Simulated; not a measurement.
**AlGeHO (triplet): correlated methods under varied settings at a displaced geometry (v2)**

What do other methods and options give for AlGeHO (triplet) at this geometry, and how long do they take?

Program: an electronic-structure code, Gaussian basis. Level of theory: the settings change from run to run. These are calculated values, not measurements.

24 further runs of the same task are left out: 6 that didn't finish, 18 set aside as unsound or not needed. Runs told in other sessions of the task aren't counted.

## Step 1: The geometry

The geometry is a PBE0/def2-TZVP stationary point (not a proven minimum) with its atoms shifted at random (size 0.100 Å). No spin-orbit coupling is included. The filled d shell of Ge may be among the frozen orbitals whatever the setting's name suggests.

4 atoms, charge 0, spin multiplicity 3.

Atoms are counted from 1 here; the program's logs count them from 0.

Bond lengths: Al1–Ge2 2.413 Å, Al1–O3 1.657 Å, O3–H4 0.971 Å. Angles: Ge2–Al1–O3 173.0°, Al1–O3–H4 171.7°.

## Step 2: CCSD on ROHF/cc-pVDZ

Input file in.yaml:

```yaml
crystal:
  periodic: [false, false, false]
  atoms:
    - {symbol: Al, position_ang: [0.064568, 0.023749, -0.466959]}
    - {symbol: Ge, position_ang: [-0.100306, 0.032123, -2.874565]}
    - {symbol: O, position_ang: [-0.023685, -0.000301, 1.187855]}
    - {symbol: H, position_ang: [0.059423, -0.055571, 2.153669]}
basis:
  gaussian: {orbitals: cc-pVDZ}
magnetization: {spin_polarized: false, initial_magnetization: 2}
correlation: {method: ccsd, electrons: valence}
```

The run is started by

```console
$ dft run in.yaml --threads 1 --pin off --events-out ev --progress --plain --max-ram 2393MiB
```

The log of the run, shortened:

```text
Functional definition: HF
  name "HF"
  cite "Fock, Z. Phys. 61, 126 (1930) doi:10.1007/BF01340294"
  parent pbe
[...]
682 factors; integrals over basis functions are off by at most 1.3e-3 eV
[...]
mean field -65109.18041468 eV, -2392.7182476521 hartree, gradient 2.7e-6 eV, S^2 2.000000; 3 other end points of the search recorded, 0 dependent functions left out
[...]
determinant -65109.18041468 eV, -2392.7182476521 hartree, with singles and doubles -65118.39158738 eV, -2393.0567520049 hartree
determinant -65106.51389339 eV, -2392.6202548021 hartree, with singles and doubles -65115.83789292 eV, -2392.9629054647 hartree
15 core orbitals not correlated: weight in the atoms' cores, before any rotation towards them, 1.000 or more for the frozen orbitals, at most 0.000 for the correlated occupied ones
reference -65109.18041468 eV, -2392.7182476521 hartree; 13, 11 occupied and 36, 38 virtual orbitals, 682 factors
second order -8.51968298 eV of doubles, -0.05703262 eV of singles
cycle   1  -9.21083813 eV  change    3.3e-4 eV  update   6.9e-4
[...]
cycle   6  -9.21082211 eV  change   -2.4e-6 eV  update   2.0e-5
Total energy: -65118.39123679 eV, -2393.0567391211 hartree
```

Run time: 11 s. Hardware: 1 thread of Arm Neoverse V1, shared host.

From the report: correlation -9.2108 eV; T1 0.016; largest double amplitude 0.07.

## Step 3: CCSDT(Q)/B on UHF/STO-3G

in.yaml, as its differences from that of step 2:

```diff
@@ -8,4 +8,6 @@
 basis:
-  gaussian: {orbitals: cc-pVDZ}
-magnetization: {spin_polarized: false, initial_magnetization: 2}
-correlation: {method: ccsd, electrons: valence}
+  gaussian: {orbitals: STO-3G}
+magnetization: {spin_polarized: true, initial_magnetization: 2}
+correlation: {method: ccsdt_q_b, electrons: valence}
+accuracy: high
+scf: {lower_state_search: full}
```

Launched as before.

The log of the run, shortened:

```text
Functional definition: HF
  name "HF"
  cite "Fock, Z. Phys. 61, 126 (1930) doi:10.1007/BF01340294"
  parent pbe
[...]
481 factors; integrals over basis functions are off by at most 5.6e-8 eV
[...]
mean field -64357.36356941 eV, -2365.0894881881 hartree, gradient 8.7e-8 eV, S^2 2.007852; 4 other end points of the search recorded, 0 dependent functions left out
determinant -64357.36356941 eV, -2365.0894881881 hartree, with singles and doubles -64359.83262182 eV, -2365.1802241906 hartree
determinant -64354.32379457 eV, -2364.9777785231 hartree, with singles and doubles -64356.93770080 eV, -2365.0738378051 hartree
15 core orbitals not correlated: weight in the atoms' cores, before any rotation towards them, 0.999 or more for the frozen orbitals, at most 0.000 for the correlated occupied ones
reference -64357.36356941 eV, -2365.0894881881 hartree; 13, 11 occupied and 5, 7 virtual orbitals, 481 factors
second order -1.95024198 eV of doubles, -0.00000000 eV of singles
cycle   1  -2.16040472 eV  change   -2.1e-1 eV  update   1.1e-1
[...]
cycle  41  -2.64642440 eV  change   6.9e-11 eV  update   2.7e-9
perturbative correction -0.00043622 eV, -0.0000160308 hartree
Total energy: -64360.01043003 eV, -2365.1867585216 hartree
```

It took 8.5 s on 1 thread of Arm Neoverse V1, shared host.

From the report: ⟨S²⟩ of the determinant 2.008 (pure triplet: 2.00); correlation -2.6469 eV; T1 0.020; largest double amplitude 0.10.

## Step 4: CCSD(T) on ROHF/6-31G

Input file in.yaml:

```yaml
crystal:
  periodic: [false, false, false]
  atoms:
    - {symbol: Al, position_ang: [0.064568, 0.023749, -0.466959]}
    - {symbol: Ge, position_ang: [-0.100306, 0.032123, -2.874565]}
    - {symbol: O, position_ang: [-0.023685, -0.000301, 1.187855]}
    - {symbol: H, position_ang: [0.059423, -0.055571, 2.153669]}
basis:
  gaussian: {orbitals: 6-31G}
magnetization: {spin_polarized: false, initial_magnetization: 2}
correlation: {method: ccsd_t, electrons: valence}
output: {forces: true}
```

Launched as before.

The log of the run, shortened:

```text
Functional definition: HF
  name "HF"
  cite "Fock, Z. Phys. 61, 126 (1930) doi:10.1007/BF01340294"
  parent pbe
[...]
496 factors; integrals over basis functions are off by at most 2.7e-4 eV
[...]
mean field -65099.43579805 eV, -2392.3601395959 hartree, gradient 9.8e-6 eV, S^2 2.000000; 3 other end points of the search recorded, 0 dependent functions left out
[...]
determinant -65099.43579805 eV, -2392.3601395959 hartree, with singles and doubles -65108.75564873 eV, -2392.7026377911 hartree
determinant -65096.98867898 eV, -2392.2702096287 hartree, with singles and doubles -65106.39874177 eV, -2392.6160230579 hartree
15 core orbitals not correlated: weight in the atoms' cores, before any rotation towards them, 1.000 or more for the frozen orbitals, at most 0.000 for the correlated occupied ones
reference -65099.43579805 eV, -2392.3601395959 hartree; 13, 11 occupied and 25, 27 virtual orbitals, 496 factors
second order -9.20571256 eV of doubles, -0.03386045 eV of singles
cycle   1  -9.32010548 eV  change   -2.5e-4 eV  update   1.0e-3
[...]
cycle  10  -9.31999864 eV  change   -1.4e-6 eV  update   6.4e-7
perturbative correction -0.16478582 eV, -0.0060557671 hartree
[...]
Total energy: -65108.92058250 eV, -2392.7086989956 hartree
Atom 0 at     0.064568     0.023749    -0.466959 Å, force     0.116657     0.031889    -0.091158 eV/Å
Atom 1 at    -0.100306     0.032123    -2.874565 Å, force    -0.086098     0.001586    -1.155950 eV/Å
Atom 2 at    -0.023685    -0.000301     1.187855 Å, force     0.108753    -0.093889     1.949247 eV/Å
Atom 3 at     0.059423    -0.055571     2.153669 Å, force    -0.139311     0.060414    -0.702138 eV/Å
Dipole moment:     0.094019    -0.027424     0.718995 e Å
```

Run time: 13 s. Hardware: 1 thread of Arm Neoverse V1, shared host.

From the report: correlation -9.4848 eV; T1 0.019; largest double amplitude 0.07.

## Step 5: CCSD(T)/STO-3G

in.yaml, as its differences from that of step 4:

```diff
@@ -8,5 +8,7 @@
 basis:
-  gaussian: {orbitals: 6-31G}
+  gaussian: {orbitals: STO-3G}
 magnetization: {spin_polarized: false, initial_magnetization: 2}
-correlation: {method: ccsd_t, electrons: valence}
-output: {forces: true}
+hamiltonian: {xc: {name: r2SCAN}}
+correlation: {method: ccsd_t, electrons: outside_noble_gas}
+accuracy: high
+scf: {lower_state_search: full}
```

Same command.

The log of the run, shortened:

```text
Functional definition: r2SCAN
  name "r2SCAN"
  cite "Furness, Kaplan, Ning, Perdew & Sun, J. Phys. Chem. Lett. 11, 8208 (2020) doi:10.1021/acs.jpclett.0c02405"
  cite "Furness, Kaplan, Ning, Perdew & Sun, J. Phys. Chem. Lett. 11, 9248 (2020) doi:10.1021/acs.jpclett.0c03077"
  parent r2scan
[...]
481 factors; integrals over basis functions are off by at most 5.6e-8 eV
[...]
mean field -64414.77554263 eV, -2367.1993392886 hartree, gradient 2.8e-8 eV, S^2 2.000000; 14 other end points of the search recorded, 0 dependent functions left out
20 core orbitals not correlated, not the lowest: weight in the atoms' cores, before any rotation towards them, 0.934 or more for the frozen orbitals, at most 0.002 for the correlated occupied ones
reference -64355.18993272 eV, -2365.0096085130 hartree; 8, 6 occupied and 5, 7 virtual orbitals, 481 factors
second order -2.51197587 eV of doubles, -0.53698260 eV of singles
cycle   1  -2.62466735 eV  change    3.7e-1 eV  update   1.3e-1
[...]
cycle  25  -2.98102446 eV  change   4.3e-10 eV  update   1.2e-9
perturbative correction -0.23396023 eV, -0.0085978798 hartree
Total energy: -64358.40491740 eV, -2365.1277570210 hartree
```

Run time: 43 s. Hardware: 1 thread of Arm Neoverse V1, shared host.

From the report: correlation -3.2150 eV; T1 0.026; largest double amplitude 0.10. The orbitals are Kohn-Sham ones, so correlation energy and T1 don't compare with those on Hartree-Fock orbitals.

## Step 6: BCCD/cc-pVDZ

in.yaml, as its differences from that of step 5:

```diff
@@ -8,7 +8,6 @@
 basis:
-  gaussian: {orbitals: STO-3G}
+  gaussian: {orbitals: cc-pVDZ}
 magnetization: {spin_polarized: false, initial_magnetization: 2}
-hamiltonian: {xc: {name: r2SCAN}}
-correlation: {method: ccsd_t, electrons: outside_noble_gas}
-accuracy: high
-scf: {lower_state_search: full}
+hamiltonian: {xc: {name: B3LYP}}
+correlation: {method: bccd, electrons: outside_noble_gas}
+output: {forces: true}
```

The command is unchanged.

The log of the run, shortened:

```text
Functional definition: B3LYP
  name "B3LYP"
  cite "Stephens, Devlin, Chabalowski & Frisch, J. Phys. Chem. 98, 11623 (1994) doi:10.1021/j100096a001"
  cite "Becke, Phys. Rev. A 38, 3098 (1988) doi:10.1103/PhysRevA.38.3098"
  cite "Lee, Yang & Parr, Phys. Rev. B 37, 785 (1988) doi:10.1103/PhysRevB.37.785"
  cite "Vosko, Wilk & Nusair, Can. J. Phys. 58, 1200 (1980) doi:10.1139/p80-159"
[...]
682 factors; integrals over basis functions are off by at most 1.3e-3 eV
[...]
mean field -65179.27189171 eV, -2395.2940619232 hartree, gradient 3.9e-6 eV, S^2 2.000000; 0 other end points of the search recorded, 0 dependent functions left out
[...]
20 core orbitals not correlated: weight in the atoms' cores, before any rotation towards them, 0.999 or more for the frozen orbitals, at most 0.000 for the correlated occupied ones
reference -65108.57465368 eV, -2392.6959863456 hartree; 8, 6 occupied and 36, 38 virtual orbitals, 682 factors
second order -8.45137116 eV of doubles, -0.33880690 eV of singles
cycle   1  -8.77687812 eV  change    5.6e-3 eV  update   9.7e-2
[...]
cycle  15  -9.10190227 eV  change   -1.1e-8 eV  update   1.1e-6
[...]
Total energy: -65117.67655594 eV, -2393.0304750845 hartree
Atom 0 at     0.064568     0.023749    -0.466959 Å, force     0.045878     0.003246    -0.398151 eV/Å
Atom 1 at    -0.100306     0.032123    -2.874565 Å, force    -0.015597     0.003931    -0.559419 eV/Å
Atom 2 at    -0.023685    -0.000301     1.187855 Å, force     0.038278    -0.060140     1.998333 eV/Å
Atom 3 at     0.059423    -0.055571     2.153669 Å, force    -0.068559     0.052962    -1.040763 eV/Å
Dipole moment:     0.082580    -0.022029     0.716302 e Å
```

It took 17 s on 1 thread of Arm Neoverse V1, shared host.

From the report: correlation -9.1019 eV; largest double amplitude 0.07.

## Step 7: The runs in one table

Where basis and cores are those of an earlier UCCSDT(Q)/cc-pVDZ run (-65118.2528 eV), and the records show the same count of frozen orbitals and kind of state, the miss against it is given; a blank cell means that this couldn't be shown.

```csv
level,correlated,functions,energy (eV),from UCCSDT(Q) (meV),time
CCSD on ROHF/cc-pVDZ,valence,64,-65118.3912,,11 s
CCSDT(Q)/B on UHF/STO-3G,valence,33,-64360.0104,,8.5 s
CCSD(T) on ROHF/6-31G,valence,53,-65108.9206,,13 s
CCSD(T)/STO-3G (on r2SCAN orbitals),outside noble gas,33,-64358.4049,,43 s
BCCD/cc-pVDZ (on B3LYP orbitals),outside noble gas,64,-65117.6766,576.2,17 s
```

## Step 8: What came out

| quantity | value |
| --- | --- |
| runs | 5 |
| quickest | CCSDT(Q)/B on UHF/STO-3G, 8.5 s |
| slowest | CCSD(T)/STO-3G (on r2SCAN orbitals), 43 s |

**Reading.** Total energies in different bases, with other cores or another treatment of relativity can't be set against each other. «valence» and «outside noble gas» are the program's key words; the logs give how many orbitals each freezes, and for Ga to Kr the 3d shell needn't follow the word's plain sense. CCSD(T)/STO-3G (on r2SCAN orbitals) took 5 times as long as CCSDT(Q)/B on UHF/STO-3G; the jobs differ in more than the method. Cores frozen from Kohn-Sham orbitals shift the total energy.
